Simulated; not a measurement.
# CHBe (doublet): correlated methods under varied settings at scale of all distances = 2.436

What do other methods and options give for CHBe (doublet) at this geometry, and how long do they take?

Method: the settings change from run to run; program: unnamed code, Gaussian basis.

19 further runs of the same task are left out: 7 for a known fault of the program, 9 that didn't finish, 3 set aside as unsound or not needed. Runs told in other sessions of the task aren't counted.

### Step 1. The system

The geometry derives from a PBE0/def2-TZVP stationary point (not a proven minimum). All distances are scaled together.

3 atoms, charge 0, spin multiplicity 2.

Atoms are counted from 1 here; the program's logs count them from 0.

No contacts short enough for the rule that draws bonds.

### Step 2. CISD/6-31++G**

Contents of in.yaml:

```yaml
crystal:
  periodic: [false, false, false]
  atoms:
    - {symbol: C, position_ang: [0.000000, 0.000000, 0.440510]}
    - {symbol: Be, position_ang: [0.000000, 0.000000, -3.516041]}
    - {symbol: H, position_ang: [0.000000, 0.000000, 3.075531]}
basis:
  gaussian: {orbitals: "6-31++G**"}
magnetization: {spin_polarized: false, initial_magnetization: 1}
correlation: {active_space: {ras: {orbitals: [3, 1, 38], electrons: 7, max_holes: 2, max_particles: 2}, fixed_orbitals: true}}
accuracy: high
```

Launch:

```bash
$ dft run in.yaml --threads 1 --pin off --events-out ev --progress --plain --max-ram 2393MiB
```

The log of the run:

```text
Functional definition: HF
  name "HF"
  cite "Fock, Z. Phys. 61, 126 (1930) doi:10.1007/BF01340294"
  parent pbe
  exchange = exact_x
  correlation = 0
769 factors; integrals over basis functions are off by at most 3.4e-9 eV
mean field evaluation 1: about -1429.9408 eV, gradient 1.6e1 eV
mean field evaluation 2: about -1429.9413 eV, gradient 1.6e1 eV
mean field evaluation 4: about -1430.4098 eV, gradient 1.4e1 eV
mean field evaluation 8: about -1432.6289 eV, gradient 6.1e0 eV
mean field evaluation 16: about -1433.0242 eV, gradient 1.7e-3 eV
mean field evaluation 32: about -1432.3094 eV, gradient 7.3e-6 eV
mean field evaluation 64: about -1433.0242 eV, gradient 3.7e-7 eV
mean field evaluation 96: about -1433.0258 eV, gradient 6.5e-2 eV
mean field evaluation 128: about -1430.4105 eV, gradient 1.4e1 eV
mean field -1433.02423897 eV, -52.6626694435 hartree, gradient 1.1e-8 eV, S^2 0.750000; 6 other end points of the search recorded, 0 dependent functions left out
reference -1433.02423897 eV, -52.6626694435 hartree; 6, 5 occupied and 38, 39 virtual orbitals, 769 factors
state -1436.57256919 eV, -52.7930681740 hartree
Total energy: -1436.57256919 eV, -52.7930681740 hartree
```

It took 1.9 s on 1 thread of Arm Neoverse V2, shared host.

From the report: 10,436 determinants.

### Step 3. BCCD on ROHF/def2-mTZVP

Contents of in.yaml:

```yaml
crystal:
  periodic: [false, false, false]
  atoms:
    - {symbol: C, position_ang: [0.000000, 0.000000, 0.440510]}
    - {symbol: Be, position_ang: [0.000000, 0.000000, -3.516041]}
    - {symbol: H, position_ang: [0.000000, 0.000000, 3.075531]}
basis:
  gaussian: {orbitals: def2-mTZVP}
magnetization: {spin_polarized: false, initial_magnetization: 1}
correlation: {method: bccd, electrons: outside_noble_gas}
```

Launched as before.

The log of the run, shortened:

```text
Functional definition: HF
  name "HF"
  cite "Fock, Z. Phys. 61, 126 (1930) doi:10.1007/BF01340294"
  parent pbe
[...]
356 factors; integrals over basis functions are off by at most 3.1e-4 eV
[...]
mean field -1433.33750254 eV, -52.6741816673 hartree, gradient 1.9e-6 eV, S^2 0.750000; 10 other end points of the search recorded, 0 dependent functions left out
[...]
determinant -1433.33750254 eV, -52.6741816673 hartree, with singles and doubles -1437.33216165 eV, -52.8209826819 hartree
determinant -1433.21528535 eV, -52.6696902685 hartree, with singles and doubles -1437.23931621 eV, -52.8175706750 hartree
determinant -1432.57595661 eV, -52.6461953704 hartree, with singles and doubles -1438.75708902 eV, -52.8733477970 hartree
unrestricted determinant -1435.77985407 eV, -52.7639364306 hartree, S^2 1.8377
2 core orbitals not correlated: weight in the atoms' cores, before any rotation towards them, 1.000 or more for the frozen orbitals, at most 0.000 for the correlated occupied ones
reference -1432.57595661 eV, -52.6461953704 hartree; 4, 3 occupied and 27, 28 virtual orbitals, 356 factors
second order -3.63957378 eV of doubles, -0.07379127 eV of singles
cycle   1  -6.23808341 eV  change   -1.3e-1 eV  update   1.5e-1
[...]
cycle  24  -6.46795149 eV  change   -2.2e-6 eV  update   4.9e-6
Total energy: -1439.04390809 eV, -52.8838882034 hartree
```

Run time: 2 s. Hardware: 1 thread of Arm Neoverse V2, shared host.

From the report: correlation -6.4680 eV; largest double amplitude 0.15.

### Step 4. BCCD/6-31G

Contents of in.yaml:

```yaml
crystal:
  periodic: [false, false, false]
  atoms:
    - {symbol: C, position_ang: [0.000000, 0.000000, 0.440510]}
    - {symbol: Be, position_ang: [0.000000, 0.000000, -3.516041]}
    - {symbol: H, position_ang: [0.000000, 0.000000, 3.075531]}
basis:
  gaussian: {orbitals: 6-31G}
magnetization: {spin_polarized: true, initial_magnetization: 1}
hamiltonian: {xc: {name: B3LYP}}
correlation: {method: bccd, electrons: outside_noble_gas, diis_vectors: 2}
scf: {omitted_lower_state_checks: [cluster_reference]}
output: {forces: true}
```

Same command.

The log of the run, shortened:

```text
Functional definition: B3LYP
  name "B3LYP"
  cite "Stephens, Devlin, Chabalowski & Frisch, J. Phys. Chem. 98, 11623 (1994) doi:10.1021/j100096a001"
  cite "Becke, Phys. Rev. A 38, 3098 (1988) doi:10.1103/PhysRevA.38.3098"
  cite "Lee, Yang & Parr, Phys. Rev. B 37, 785 (1988) doi:10.1103/PhysRevB.37.785"
  cite "Vosko, Wilk & Nusair, Can. J. Phys. 58, 1200 (1980) doi:10.1139/p80-159"
[...]
284 factors; integrals over basis functions are off by at most 2.7e-4 eV
[...]
mean field -1442.75382278 eV, -53.0202250534 hartree, gradient 5.4e-6 eV, S^2 1.603022; 15 other end points of the search recorded, 0 dependent functions left out
2 core orbitals not correlated: weight in the atoms' cores, before any rotation towards them, 1.000 or more for the frozen orbitals, at most 0.000 for the correlated occupied ones
reference -1434.97490572 eV, -52.7343551241 hartree; 4, 3 occupied and 14, 15 virtual orbitals, 284 factors
second order -1.38080681 eV of doubles, -0.13556262 eV of singles
cycle   1  -2.06501623 eV  change   -5.5e-1 eV  update   9.6e-2
[...]
cycle  17  -2.56950041 eV  change    3.9e-8 eV  update   4.0e-8
[...]
Total energy: -1437.54440613 eV, -52.8287825227 hartree
Atom 0 at     0.000000     0.000000     0.440510 Å, force    -0.000000    -0.000000     0.364016 eV/Å
Atom 1 at     0.000000     0.000000    -3.516041 Å, force    -0.000000     0.000000    -0.013885 eV/Å
Atom 2 at     0.000000     0.000000     3.075531 Å, force     0.000000     0.000000    -0.350131 eV/Å
Dipole moment:     0.000000    -0.000000    -0.003275 e Å
Checks for a lower state left out: cluster_reference
```

Wall time 4.1 s (1 thread of Arm Neoverse V2, shared host).

From the report: ⟨S²⟩ of the determinant 1.603 (pure doublet: 0.75); correlation -2.5695 eV; largest double amplitude 0.17. The determinant of BCCD (⟨S²⟩ 1.60) is far from a pure spin state, so its energy mixes those of several spin states; that is harmless only where they are near-degenerate.

### Step 5. CASCI(3,3)/def2-SVP

Contents of in.yaml:

```yaml
crystal:
  periodic: [false, false, false]
  atoms:
    - {symbol: C, position_ang: [0.000000, 0.000000, 0.440510]}
    - {symbol: Be, position_ang: [0.000000, 0.000000, -3.516041]}
    - {symbol: H, position_ang: [0.000000, 0.000000, 3.075531]}
basis:
  gaussian: {orbitals: def2-SVP}
magnetization: {spin_polarized: false, initial_magnetization: 1}
correlation: {active_space: {window: {electrons: 3, orbitals: 3}, fixed_orbitals: true}}
scf: {lower_state_search: off}
```

Launched as before.

The log of the run:

```text
Functional definition: HF
  name "HF"
  cite "Fock, Z. Phys. 61, 126 (1930) doi:10.1007/BF01340294"
  parent pbe
  exchange = exact_x
  correlation = 0
these checks for a lower state are left out or cut short: stability, starts, cluster_reference, orbital_swaps, neighbouring_geometries, increment
325 factors; integrals over basis functions are off by at most 4.9e-4 eV
mean field evaluation 1: about -1428.1421 eV, gradient 1.7e1 eV
mean field evaluation 2: about -1428.1429 eV, gradient 1.7e1 eV
mean field evaluation 4: about -1429.2527 eV, gradient 1.3e1 eV
mean field evaluation 8: about -1431.1735 eV, gradient 5.5e0 eV
mean field evaluation 16: about -1431.5038 eV, gradient 4.9e-4 eV
mean field -1431.50380241 eV, -52.6067944303 hartree, gradient 1.9e-6 eV, S^2 0.750000; 0 other end points of the search recorded, 0 dependent functions left out
reference -1431.50380241 eV, -52.6067944303 hartree; 6, 5 occupied and 22, 23 virtual orbitals, 325 factors
state -1431.57142452 eV, -52.6092794970 hartree
Total energy: -1431.57142452 eV, -52.6092794970 hartree
Checks for a lower state left out: stability, starts, cluster_reference, orbital_swaps, neighbouring_geometries, increment
```

Run time: 0.09 s. Hardware: 1 thread of Arm Neoverse V2, shared host.

From the report: 9 determinants; active occupations 1.99, 1.00, 0.01.

### Step 6. CASSCF(5,3)/6-31G

Contents of in.yaml:

```yaml
crystal:
  periodic: [false, false, false]
  atoms:
    - {symbol: C, position_ang: [0.000000, 0.000000, 0.440510]}
    - {symbol: Be, position_ang: [0.000000, 0.000000, -3.516041]}
    - {symbol: H, position_ang: [0.000000, 0.000000, 3.075531]}
basis:
  gaussian: {orbitals: 6-31G}
magnetization: {spin_polarized: false, initial_magnetization: 1}
correlation: {active_space: {window: {electrons: 5, orbitals: 3}, states: [{multiplicity: 2, weights: [1, 1]}], root: 1}}
scf: {lower_state_search: full}
output: {forces: true}
```

The command is unchanged.

The log of the run, shortened:

```text
Functional definition: HF
  name "HF"
  cite "Fock, Z. Phys. 61, 126 (1930) doi:10.1007/BF01340294"
  parent pbe
[...]
439 factors; integrals over basis functions are off by at most 1.2e-7 eV
[...]
mean field -1432.76777057 eV, -52.6532444037 hartree, gradient 2.6e-6 eV, S^2 0.750000; 14 other end points of the search recorded, 0 dependent functions left out
reference -1432.76777057 eV, -52.6532444037 hartree; 6, 5 occupied and 14, 15 virtual orbitals, 439 factors
state -1431.07041049 eV, -52.5908675712 hartree
state -1430.93194101 eV, -52.5857789115 hartree
[...]
Total energy: -1430.93194101 eV, -52.5857789115 hartree
Atom 0 at     0.000000     0.000000     0.440510 Å, force    -0.000000     0.000000     0.387952 eV/Å
Atom 1 at     0.000000     0.000000    -3.516041 Å, force     0.000000    -0.000000     0.029502 eV/Å
Atom 2 at     0.000000     0.000000     3.075531 Å, force     0.000000    -0.000000    -0.417453 eV/Å
Dipole moment:     0.000000     0.000000    -0.618569 e Å
```

Run time: 0.39 s. Hardware: 1 thread of Arm Neoverse V2, shared host.

From the report: 3 determinants; active occupations (of the averaged states) 2.00, 1.50, 1.50.

### Step 7. CCSDT on UHF/cc-pVDZ

Contents of in.yaml:

```yaml
crystal:
  periodic: [false, false, false]
  atoms:
    - {symbol: C, position_ang: [0.000000, 0.000000, 0.440510]}
    - {symbol: Be, position_ang: [0.000000, 0.000000, -3.516041]}
    - {symbol: H, position_ang: [0.000000, 0.000000, 3.075531]}
basis:
  gaussian: {orbitals: cc-pVDZ}
magnetization: {spin_polarized: true, initial_magnetization: 1}
correlation: {method: ccsdt, electrons: outside_noble_gas}
```

Same command.

The log of the run, shortened:

```text
Functional definition: HF
  name "HF"
  cite "Fock, Z. Phys. 61, 126 (1930) doi:10.1007/BF01340294"
  parent pbe
[...]
554 factors; integrals over basis functions are off by at most 1.5e-7 eV
[...]
mean field -1435.63777550 eV, -52.7587151393 hartree, gradient 1.6e-6 eV, S^2 1.847465; 37 other end points of the search recorded, 0 dependent functions left out
determinant -1435.63777550 eV, -52.7587151393 hartree, with singles and doubles -1438.87629724 eV, -52.8777286181 hartree
determinant -1435.63772014 eV, -52.7587131051 hartree, with singles and doubles -1438.87634695 eV, -52.8777304448 hartree
determinant -1435.60829318 eV, -52.7576316843 hartree, with singles and doubles -1438.81361269 eV, -52.8754250034 hartree
determinant -1435.59773172 eV, -52.7572435576 hartree, with singles and doubles -1438.81460251 eV, -52.8754613787 hartree
[...]
determinant -1435.59773172 eV, -52.7572435576 hartree, with singles and doubles -1438.81496413 eV, -52.8754746679 hartree
determinant -1435.59742124 eV, -52.7572321478 hartree, with singles and doubles -1438.81499306 eV, -52.8754757310 hartree
determinant -1435.59268361 eV, -52.7570580429 hartree, with singles and doubles -1438.81513209 eV, -52.8754808405 hartree
determinant -1435.01889555 eV, -52.7359717209 hartree, with singles and doubles -1438.48027896 eV, -52.8631752149 hartree
2 core orbitals not correlated: weight in the atoms' cores, before any rotation towards them, 1.000 or more for the frozen orbitals, at most 0.000 for the correlated occupied ones
reference -1435.63772014 eV, -52.7587131051 hartree; 4, 3 occupied and 27, 28 virtual orbitals, 554 factors
second order -2.05067396 eV of doubles, -0.00000000 eV of singles
cycle   1  -2.67029276 eV  change   -6.2e-1 eV  update   9.1e-2
[...]
cycle  54  -3.36798111 eV  change   -1.1e-7 eV  update   2.2e-7
Total energy: -1439.00570125 eV, -52.8824841278 hartree
```

Run time: 14 s. Hardware: 1 thread of Arm Neoverse V2, shared host.

From the report: ⟨S²⟩ of the determinant 1.843 (pure doublet: 0.75); correlation -3.3680 eV; T1 0.073; largest double amplitude 0.38. The determinant of CCSDT (⟨S²⟩ 1.84) is far from a pure spin state, so its energy mixes those of several spin states; high orders of coupled cluster remove much of that, low ones don't.

### Step 8. CCSDT(Q) on UHF/6-31G

in.yaml: that of step 7 with these lines changed.

```diff
@@ -7,4 +7,6 @@
 basis:
-  gaussian: {orbitals: cc-pVDZ}
+  gaussian: {orbitals: 6-31G}
 magnetization: {spin_polarized: true, initial_magnetization: 1}
-correlation: {method: ccsdt, electrons: outside_noble_gas}
+correlation: {method: ccsdt_q, electrons: outside_noble_gas}
+accuracy: high
+output: {forces: true}
```

Same command.

The log of the run, shortened:

```text
Functional definition: HF
  name "HF"
  cite "Fock, Z. Phys. 61, 126 (1930) doi:10.1007/BF01340294"
  parent pbe
[...]
454 factors; integrals over basis functions are off by at most 3.6e-9 eV
[...]
mean field -1435.24708854 eV, -52.7443576584 hartree, gradient 1.4e-8 eV, S^2 1.878511; 56 other end points of the search recorded, 0 dependent functions left out
determinant -1435.24708854 eV, -52.7443576584 hartree, with singles and doubles -1437.52848565 eV, -52.8281974558 hartree
determinant -1435.22484491 eV, -52.7435402201 hartree, with singles and doubles -1437.52973959 eV, -52.8282435374 hartree
determinant -1435.21266887 eV, -52.7430927590 hartree, with singles and doubles -1437.46385227 eV, -52.8258222228 hartree
determinant -1435.20199062 eV, -52.7427003406 hartree, with singles and doubles -1437.46463696 eV, -52.8258510597 hartree
[...]
determinant -1434.36597377 eV, -52.7119772877 hartree, with singles and doubles -1437.32858365 eV, -52.8208511928 hartree
2 core orbitals not correlated: weight in the atoms' cores, before any rotation towards them, 1.000 or more for the frozen orbitals, at most 0.000 for the correlated occupied ones
reference -1435.22484503 eV, -52.7435402243 hartree; 4, 3 occupied and 14, 15 virtual orbitals, 454 factors
second order -1.21869068 eV of doubles, -0.00000000 eV of singles
cycle   1  -1.72094001 eV  change   -5.0e-1 eV  update   9.6e-2
[...]
cycle  85  -2.41408015 eV  change  -5.8e-11 eV  update  6.2e-10
perturbative correction -0.00152782 eV, -0.0000561464 hartree
[...]
Total energy: -1437.64045300 eV, -52.8323121799 hartree
Atom 0 at     0.000000     0.000000     0.440510 Å, force    -0.000000     0.000000     0.441342 eV/Å
Atom 1 at     0.000000     0.000000    -3.516041 Å, force    -0.000000    -0.000000    -0.006286 eV/Å
Atom 2 at     0.000000     0.000000     3.075531 Å, force     0.000000    -0.000000    -0.435056 eV/Å
Dipole moment:    -0.000000     0.000000    -0.008713 e Å
```

Wall time 22 s (1 thread of Arm Neoverse V2, shared host).

From the report: ⟨S²⟩ of the determinant 1.821 (pure doublet: 0.75); correlation -2.4156 eV; T1 0.073; largest double amplitude 0.41. The determinant of CCSDT(Q) (⟨S²⟩ 1.82) is far from a pure spin state, so its energy mixes those of several spin states; high orders of coupled cluster remove much of that, low ones don't.

### Step 9. CCSDT(Q)/B on ROHF/6-31G

Contents of in.yaml:

```yaml
crystal:
  periodic: [false, false, false]
  atoms:
    - {symbol: C, position_ang: [0.000000, 0.000000, 0.440510]}
    - {symbol: Be, position_ang: [0.000000, 0.000000, -3.516041]}
    - {symbol: H, position_ang: [0.000000, 0.000000, 3.075531]}
basis:
  gaussian: {orbitals: 6-31G, point_charges: [{charge: -1.00, position_ang: [3.715, 0.678, -0.761]}]}
magnetization: {spin_polarized: false, initial_magnetization: 1}
correlation: {method: ccsdt_q_b, electrons: all}
scf: {lower_state_search: full}
output: {forces: true}
```

The command is unchanged.

The log of the run, shortened:

```text
Functional definition: HF
  name "HF"
  cite "Fock, Z. Phys. 61, 126 (1930) doi:10.1007/BF01340294"
  parent pbe
[...]
439 factors; integrals over basis functions are off by at most 1.2e-7 eV
[...]
mean field -1432.95409324 eV, -52.6600916355 hartree, gradient 2.1e-8 eV, S^2 0.750000; 18 other end points of the search recorded, 0 dependent functions left out
[...]
determinant -1432.95409324 eV, -52.6600916355 hartree, with singles and doubles -1435.84765083 eV, -52.7664279154 hartree
determinant -1432.95339349 eV, -52.6600659199 hartree, with singles and doubles -1435.91781949 eV, -52.7690065662 hartree
determinant -1432.94334236 eV, -52.6596965477 hartree, with singles and doubles -1435.89120631 eV, -52.7680285498 hartree
determinant -1432.65913133 eV, -52.6492519851 hartree, with singles and doubles -1435.55838362 eV, -52.7557975415 hartree
determinant -1432.16523418 eV, -52.6311015995 hartree, with singles and doubles -1437.51606640 eV, -52.8277410570 hartree
determinant -1432.16523418 eV, -52.6311015995 hartree, with singles and doubles -1437.61675877 eV, -52.8314414331 hartree
[...]
unrestricted determinant -1435.45513975 eV, -52.7520033995 hartree, S^2 1.8879
reference -1432.16523415 eV, -52.6311015987 hartree; 6, 5 occupied and 14, 15 virtual orbitals, 439 factors
second order -2.93218068 eV of doubles, -0.01574724 eV of singles
cycle   1  -5.45153198 eV  change   -7.4e-6 eV  update   4.1e-2
[...]
cycle  61  -5.58756649 eV  change    3.8e-7 eV  update   1.0e-6
perturbative correction 0.00220374 eV, 0.0000809859 hartree
WARN: these amplitudes may be one of several solutions (largest doubles amplitude 0.43, level shift 1.95 eV)
[...]
Total energy: -1437.75059691 eV, -52.8363598940 hartree
Atom 0 at     0.000000     0.000000     0.440510 Å, force     0.024221     0.004420     0.475276 eV/Å
Atom 1 at     0.000000     0.000000    -3.516041 Å, force     0.034177     0.006237     0.028464 eV/Å
Atom 2 at     0.000000     0.000000     3.075531 Å, force    -0.009860    -0.001799    -0.476044 eV/Å
Dipole moment:     0.190635     0.034791     0.046514 e Å
```

Run time: 37 s. Hardware: 1 thread of Arm Neoverse V2, shared host; peak memory 0.31 GiB.

From the report: correlation -5.5854 eV; T1 0.085; largest double amplitude 0.43. The report flags that the cluster equations may have other roots.

### Step 10. The runs in one table

Where basis and cores are those of an earlier FCI/6-31G run (-1437.6396 eV), and the records show the same count of frozen orbitals and kind of state, the miss against it is given; a blank cell means that this couldn't be shown. † marks a result that the program doubts.

```
                                             level         correlated  functions  energy (eV)  from FCI (meV)    time
                                    CISD/6-31++G**  outside noble gas         44   -1436.5726                   1.9 s
                           BCCD on ROHF/def2-mTZVP  outside noble gas         33   -1439.0439                     2 s
                    BCCD/6-31G (on B3LYP orbitals)  outside noble gas         20   -1437.5444            95.2   4.1 s
                               CASCI(3,3)/def2-SVP                            28   -1431.5714                  0.09 s
  CASSCF(5,3)/6-31G (excited root 1 of an average)                            20   -1430.9319                  0.39 s
                              CCSDT on UHF/cc-pVDZ  outside noble gas         33   -1439.0057                    14 s
                             CCSDT(Q) on UHF/6-31G  outside noble gas         20   -1437.6405            -0.9    22 s
CCSDT(Q)/B on ROHF/6-31G (beside a point charge) †                all         20   -1437.7506                    37 s
```

### Step 11. What came out

| quantity | value |
| --- | --- |
| runs | 8 |
| quickest | CASCI(3,3)/def2-SVP, 0.09 s |
| slowest | CCSDT(Q)/B on ROHF/6-31G (beside a point charge) †, 37 s |

Total energies in different bases, with other cores or another treatment of relativity can't be set against each other. CCSDT(Q)/B on ROHF/6-31G (beside a point charge) † took 406 times as long as CASCI(3,3)/def2-SVP; the jobs differ in more than the method. Among the correlated runs with a miss given, it spans -1 to +95 meV. Cores frozen from Kohn-Sham orbitals shift the total energy.
